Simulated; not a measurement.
# FeNi3 (Pm-3m): which electronic and magnetic state is lowest, part 2 of 4

Task: compare starts of the moments and shells of FeNi3 (Pm-3m) at a fixed cell.

DFT LDA, scalar-relativistic, plane waves, PAW. Earlier steps stand in the parts before.

## Step 4: Ferrimagnetic in the cell, signs ++--

Input file input.yaml:

```yaml
crystal:
  lattice:
    - [3.5449999038, 0.0, 0.0]
    - [0.0, 3.5449999038, 0.0]
    - [0.0, 0.0, 3.5449999038]
  atoms:
    - { symbol: Fe, position: [0.0, 0.0, 0.0], spin: 2.5 }
    - { symbol: Ni, position: [0.0, 0.5, 0.5], spin: 0.8 }
    - { symbol: Ni, position: [0.5, 0.0, 0.5], spin: -0.8 }
    - { symbol: Ni, position: [0.5, 0.5, 0.0], spin: -0.8 }
basis:
  ecutwfc: 420
  ecutrho_ratio: 4
kpoints:
  mp_grid: { grid: [10, 10, 10] }
hamiltonian:
  xc: lda
scf:
  occupations: { method: gaussian, width: 0.05 }
output:
  forces: true
  stress: true
  eigenvalues: true
  populations: true
magnetization:
  spin_polarized: true
```

Command:

```console
$ dft run input.yaml --threads 4 --pin off --max-ram 9216MiB --backend cpu --events-out ev --progress --plain --runs-dir out
```

Output:

```text
Warning: RAYON_NUM_THREADS=4 ignored (pool sized by the plan → 4); use --threads N
Engine: dft, aarch64-unknown-linux-gnu
Pseudopotentials: kind: paw
Pseudopotential: Fe, paw, valence charge 16, recommended cutoff 420 eV (normal), Fe.paw
Pseudopotential: Ni, paw, valence charge 18, recommended cutoff 420 eV (normal), Ni.paw
Functional definition: SPW92
  exchange = slater_x
  correlation = pw_c
Crystal: 4 atoms, lattice volume = 44.550 Å³
Basis set: ecut = 420 eV, 895 PW (Γ)
Bands: 45, of which v1, the nominal top of the filled ones, is band 35 counted from 1 (34 counted from 0)
Symmetry: 16 space group operations
Space group: P4/mmm (ITA 123), of the structure as read, at distance tolerance 3.5e-5 Å
Magnetic group: BNS 123.339 (UNI 999), of the structure as read, at distance tolerance 3.5e-5 Å
k-points: 126 of 1000
Non-local potential: Fe, projectors of the file, l = 0: 3, l = 1: 2, l = 2: 3, l = 3: 1
Non-local potential: Ni, projectors of the file, l = 0: 3, l = 1: 2, l = 2: 3, l = 3: 1
PAW form: soft (Blöchl's): semilocal exchange-correlation on the pseudo side does not see the compensation charge
PAW frozen core: Fe, regenerated for the run's functional, and the local potential with it (the file was generated under x = pbe(κ = 0.804, μ = 0.2195149727645171), c = pbe(β = 0.06672455060314922))
PAW frozen core: Ni, regenerated for the run's functional, and the local potential with it (the file was generated under x = pbe(κ = 0.804, μ = 0.2195149727645171), c = pbe(β = 0.06672455060314922))
PAW one-centre angular grid: Fe, 590 points (default); XC on 64 Gauss nodes
PAW one-centre angular grid: Ni, 590 points (default); XC on 64 Gauss nodes
Initial density: superposition of atomic densities (chi_scale 0.1, normalization cell)
Starting moments: Σ|m| = 4.9 μB on 4 of 4 sites
Initial wavefunctions: pseudopotential atomic-orbital guess
Functional: x = slater, c = lda
SCF iter   1: F=—  HF=-21739.030614 eV  |F-HF|=—  |Δ(HF+E_count)|=         —  Δρ=2.17e-1 (↑1.29e-1 ↓2.17e-1)  dr2=3.72e0  dr2_m=1.16e1  M=5.022 μB ∫|m|=5.186 μB  β_m=0.30  ethr=3.10e-3  ⟨swp⟩=5.2  Hψ=35942  notcnv=0  defer=160
Mixer restart at iter 1: flushing history
preconditioner: auto → Kerker (q_TF=auto, 2.942 Å⁻¹)  [metal: Δε(μ)=0.007 eV  Ē_g=8.129 eV  σ=0.050 eV  W_gap=0.08  n_scr=18 (ndim 8)  ℏωp=34.3 eV  f_vac=0.000  D(μ)=4.36/eV (n_scr^D=56)]
spin=Collinear: Kerker preconditioning applied to the charge; magnetization (m = ρ↑ − ρ↓) channel mixes plain (no charge-response kernel on spin).
SCF iter   2: F=—  HF=-21737.380244 eV  |F-HF|=—  |Δ(HF+E_count)|=    1.65e0  Δρ=1.16e-1 (↑1.16e-1 ↓1.12e-1)  dr2=5.13e-1  dr2_m=5.14e0  M=4.833 μB ∫|m|=5.053 μB  β_m=0.51  ethr=3.10e-3  ⟨swp⟩=2.4  Hψ=18631  notcnv=0  defer=937
SCF iter   3: F=—  HF=-21740.008391 eV  |F-HF|=—  |Δ(HF+E_count)|=    2.63e0  Δρ=6.10e-2 (↑2.75e-2 ↓6.10e-2)  dr2=5.20e-1  dr2_m=6.51e-1  M=4.793 μB ∫|m|=5.090 μB  β_m=0.51  ethr=7.32e-4  ⟨swp⟩=3.0  Hψ=23754  notcnv=0  defer=935
SCF iter   4: F=—  HF=-21740.100873 eV  |F-HF|=—  |Δ(HF+E_count)|=   9.25e-2  Δρ=1.98e-2 (↑1.65e-2 ↓1.98e-2)  dr2=4.26e-1  dr2_m=1.28e-2  M=4.674 μB ∫|m|=5.000 μB  β_m=0.52  ethr=7.32e-4  ⟨swp⟩=3.0  Hψ=21605  notcnv=0  defer=931
SCF iter   5: F=—  HF=-21740.141937 eV  |F-HF|=—  |Δ(HF+E_count)|=   4.11e-2  Δρ=1.16e-2 (↑9.59e-3 ↓1.16e-2)  dr2=1.43e-1  dr2_m=2.98e-3  M=4.670 μB ∫|m|=5.005 μB  β_m=0.63  ethr=6.09e-4  ⟨swp⟩=2.1  Hψ=13438  notcnv=0  defer=938
SCF iter   6: F=—  HF=-21740.136472 eV  |F-HF|=—  |Δ(HF+E_count)|=   5.46e-3  Δρ=5.62e-3 (↑2.19e-3 ↓5.62e-3)  dr2=1.15e-2  dr2_m=2.27e-3  M=4.679 μB ∫|m|=5.020 μB  β_m=0.82  ethr=2.04e-4  ⟨swp⟩=2.1  Hψ=17273  notcnv=0  defer=926
SCF iter   7: F=—  HF=-21740.143362 eV  |F-HF|=—  |Δ(HF+E_count)|=   6.89e-3  Δρ=6.84e-3 (↑3.29e-3 ↓6.84e-3)  dr2=2.70e-2  dr2_m=1.95e-3  M=4.685 μB ∫|m|=5.027 μB  β_m=0.82  ethr=1.65e-5  ⟨swp⟩=2.0  Hψ=23290  notcnv=0  defer=919
SCF iter   8: F=—  HF=-21740.139505 eV  |F-HF|=—  |Δ(HF+E_count)|=   3.86e-3  Δρ=1.49e-3 (↑8.09e-4 ↓1.49e-3)  dr2=9.89e-4  dr2_m=3.16e-4  M=4.685 μB ∫|m|=5.027 μB  β_m=0.87  ethr=1.65e-5  ⟨swp⟩=2.0  Hψ=16960  notcnv=0  defer=919
SCF iter   9: F=—  HF=-21740.139325 eV  |F-HF|=—  |Δ(HF+E_count)|=   1.80e-4  Δρ=5.79e-4 (↑3.51e-4 ↓5.79e-4)  dr2=2.45e-4  dr2_m=6.86e-6  M=4.684 μB ∫|m|=5.027 μB  β_m=0.94  ethr=1.41e-6  ⟨swp⟩=2.1  Hψ=15978  notcnv=0  defer=919
SCF iter  10: F=—  HF=-21740.139375 eV  |F-HF|=—  |Δ(HF+E_count)|=   5.02e-5  Δρ=2.97e-4 (↑1.35e-4 ↓2.97e-4)  dr2=6.62e-5  dr2_m=3.15e-6  M=4.685 μB ∫|m|=5.028 μB  β_m=0.97  ethr=3.50e-7  ⟨swp⟩=1.7  Hψ=13333  notcnv=0  defer=919
SCF iter  11: F=—  HF=-21740.139376 eV  |F-HF|=—  |Δ(HF+E_count)|=   8.99e-7  Δρ=1.74e-4 (↑7.31e-5 ↓1.74e-4)  dr2=1.40e-5  dr2_m=1.51e-6  M=4.685 μB ∫|m|=5.028 μB  β_m=0.83  ethr=9.46e-8  ⟨swp⟩=2.1  Hψ=15811  notcnv=0  defer=919
SCF iter  12: F=—  HF=-21740.139373 eV  |F-HF|=—  |Δ(HF+E_count)|=   3.04e-6  Δρ=1.96e-5 (↑1.68e-5 ↓1.96e-5)  dr2=2.03e-7  dr2_m=6.67e-8  M=4.685 μB ∫|m|=5.028 μB  β_m=0.79  ethr=1.99e-8  ⟨swp⟩=2.0  Hψ=15264  notcnv=0  defer=919
SCF iter  13: F=—  HF=-21740.139373 eV  |F-HF|=—  |Δ(HF+E_count)|=   4.19e-8  Δρ=1.88e-5 (↑1.19e-5 ↓1.88e-5)  dr2=2.67e-7  dr2_m=1.55e-8  M=4.685 μB ∫|m|=5.028 μB  β_m=0.72  ethr=2.90e-10  ⟨swp⟩=2.4  Hψ=19252  notcnv=0  defer=919
SCF iter  14: F=—  HF=-21740.139373 eV  |F-HF|=—  |Δ(HF+E_count)|=   2.59e-8  Δρ=5.57e-6 (↑2.20e-6 ↓5.57e-6)  dr2=1.87e-8  dr2_m=1.66e-9  M=4.685 μB ∫|m|=5.028 μB  β_m=0.86  ethr=2.90e-10  ⟨swp⟩=2.1  Hψ=16225  notcnv=0  defer=919
SCF iter  15: F=-21740.139373 eV  HF=-21740.139373 eV  |F-HF|=3.30e-8  |Δ(HF+E_count)|=   1.74e-9  Δρ=7.94e-6 (↑2.25e-6 ↓7.94e-6)  dr2=3.65e-8  dr2_m=3.54e-9  M=4.685 μB ∫|m|=5.028 μB  ethr=2.67e-11  ⟨swp⟩=7.3  Hψ=44476  notcnv=0
SCF 1 converged in 15 iterations: F = -21740.139373 eV  dr2 = 3.65e-8
SCF converged after 15 iterations
Magnetization: 4.6852 μB (37.3426 up, 32.6574 down)
Absolute magnetization: 5.0309 μB (∫|ρ↑−ρ↓|, with the PAW one-centre terms)
Spin contamination: 0.0814 ħ² per cell (⟨S²⟩ above its minimum at these occupations)
Per-site moments (μB) at R_I (Å): [(2.832383449898099, 1.0340110569040883), (0.6478260157718742, 1.0340110569040883), (0.647855124351098, 1.0340110569040883), (0.6478551243510975, 1.0340110569040883)]
Free energy (F): -21740.139373 eV
Harris-Foulkes:  -21740.139373 eV  (|F-HF|=3.30e-8)
Internal energy: -21740.134705 eV  (E = F + TS)
E sigma→0 (E₀):  -21740.137039 eV
Entropy (-TS):   -0.004668 eV (-1.167 meV/atom)
Fermi energy:    17.780315 eV
--- Per-component energies (eV) ---
  E_band       = -1096.188512
  E_kinetic    = 1196.683637
  E_local      = -12505.457502  (includes V_loc(G=0)·N_el)
  E_nonlocal   = 2138.660334
  E_hartree    = 5213.422979
  E_xc         = -370.172535
  E_vxc        = -479.152422  (∫ρ·V_xc dr)
  E_paw        = -5994.330806  (= ΣΔE_a)
  E_vpaw       = -1873.772294  (= ΣTr[D̂ρ^β])
  E_aug_tail   = 0.001547  (compensation charges beyond the density's cutoff)
  E_ewald      = -11420.646256
  E_core_change = 1.703897  (= ΣΔE_core)
  E_smearing   = -0.004668  (= −TS)
  E_closure    = -0.000000  (closes the sum)
  Σ components = -21740.139373   (vs F -21740.139373, Δ=0.00e0)
--- Forces (eV/Å), atoms counted from 1 ---
  atom   1  Fe     0.00000000     0.00000000     0.00000000
  atom   2  Ni    -0.00000000     0.00000000     0.00000000
  atom   3  Ni     0.00000000     0.00000000     0.00000000
  atom   4  Ni    -0.00000000    -0.00000000     0.00000000
  max |Σ_I F_I| component: 1.10e-29 eV/Å
--- Stress (GPa, compression-positive) ---
      -17.287884      -0.000000       0.000000
       -0.000000     -17.287816       0.000000
        0.000000       0.000000     -17.287816
  P = ⅓ Tr σ = -17.2878 GPa (-172.878 kbar)
--- Band table (eV; the first three rows and the last of 252) ---
  k-point 0 ↑: bands = ["-85.0787", "-85.0472", "-85.0472", "-70.4401", "-45.9391", "-45.9391", "-45.9391", "-45.8735", "-45.8735", "-45.8734", "-45.7869", "-45.7869", "-45.7869", "-36.8500", "-36.8500", "-36.8500", "8.6224", "12.5562", "12.5562", "13.1534", "13.2753", "13.2753", "13.2753", "15.1602", "15.1602", "15.1602", "16.2342", "16.2342", "17.0348", "17.0349", "17.0563", "17.1826", "17.1826", "17.1826", "17.2522", "17.2522", "17.2522", "19.9400", "19.9400", "19.9400", "26.6046", "26.6046", "27.0450", "31.7601", "31.7601"]
  k-point 1 ↑: bands = ["-85.0780", "-85.0479", "-85.0472", "-70.4401", "-45.9372", "-45.9372", "-45.9361", "-45.8740", "-45.8739", "-45.8736", "-45.7900", "-45.7883", "-45.7882", "-36.8505", "-36.8500", "-36.8500", "8.7521", "12.5952", "12.6195", "13.2011", "13.3151", "13.3207", "13.3207", "15.1126", "15.1962", "15.1962", "16.1860", "16.2499", "16.9048", "16.9048", "16.9756", "16.9922", "17.0272", "17.1565", "17.1565", "17.1827", "17.2523", "19.2920", "20.3531", "20.3531", "26.6357", "26.8720", "27.6714", "31.2861", "31.2861"]
  k-point 2 ↑: bands = ["-85.0760", "-85.0498", "-85.0472", "-70.4401", "-45.9318", "-45.9318", "-45.9276", "-45.8756", "-45.8756", "-45.8739", "-45.7991", "-45.7919", "-45.7919", "-36.8520", "-36.8502", "-36.8502", "9.1352", "12.6670", "12.7955", "13.3443", "13.4307", "13.4569", "13.4569", "14.9764", "15.3003", "15.3003", "16.0478", "16.2897", "16.2897", "16.2942", "16.8052", "16.8417", "16.9641", "16.9641", "16.9756", "17.1829", "17.2526", "17.9691", "21.2960", "21.2960", "26.7351", "26.9988", "29.6298", "29.9134", "29.9134"]
  k-point 125 ↓: bands = ["-84.2479", "-84.2478", "-84.2478", "-67.2739", "-45.1851", "-45.1601", "-45.1601", "-45.1600", "-45.0366", "-45.0366", "-45.0366", "-45.0026", "-45.0026", "-33.7849", "-33.7849", "-33.7849", "13.3160", "13.3160", "13.3160", "13.4560", "15.9004", "15.9004", "15.9004", "16.1274", "16.1275", "16.1275", "16.3509", "16.3509", "17.3332", "17.4143", "17.4143", "17.4143", "17.8273", "17.8273", "17.8273", "18.5944", "18.5944", "18.5944", "18.8258", "18.8258", "24.0144", "24.0144", "24.0144", "24.4500", "39.1076"]
--- Löwdin populations: 4 sites ---
  site symbol       q [e]    m [muB]
     0     Fe     15.7160     2.8815
     1     Ni     17.7976     0.6450
     2     Ni     17.7975     0.6450
     3     Ni     17.7975     0.6450
  spilling = 0.012734 (of n_electrons = 70.000000)
```

Run time: 21 s. Hardware: 4 threads of Arm Neoverse V1, shared host; peak memory 0.72 GiB.

This gives: volume 11.138 Å³/atom, pressure -17.29 GPa, a metal on this mesh, moments in the atoms' spheres Fe 2.83; Ni 0.65 μB.

Spin moments on the atoms, as numbers (put along z; the direction is arbitrary without spin–orbit coupling):

| atom | x (μB) | y (μB) | z (μB) |
| --- | --- | --- | --- |
| Fe1 | 0.00 | 0.00 | 2.83 |
| Ni2 | 0.00 | 0.00 | 0.65 |
| Ni3 | 0.00 | 0.00 | 0.65 |
| Ni4 | 0.00 | 0.00 | 0.65 |

[end of part 2 of 4]
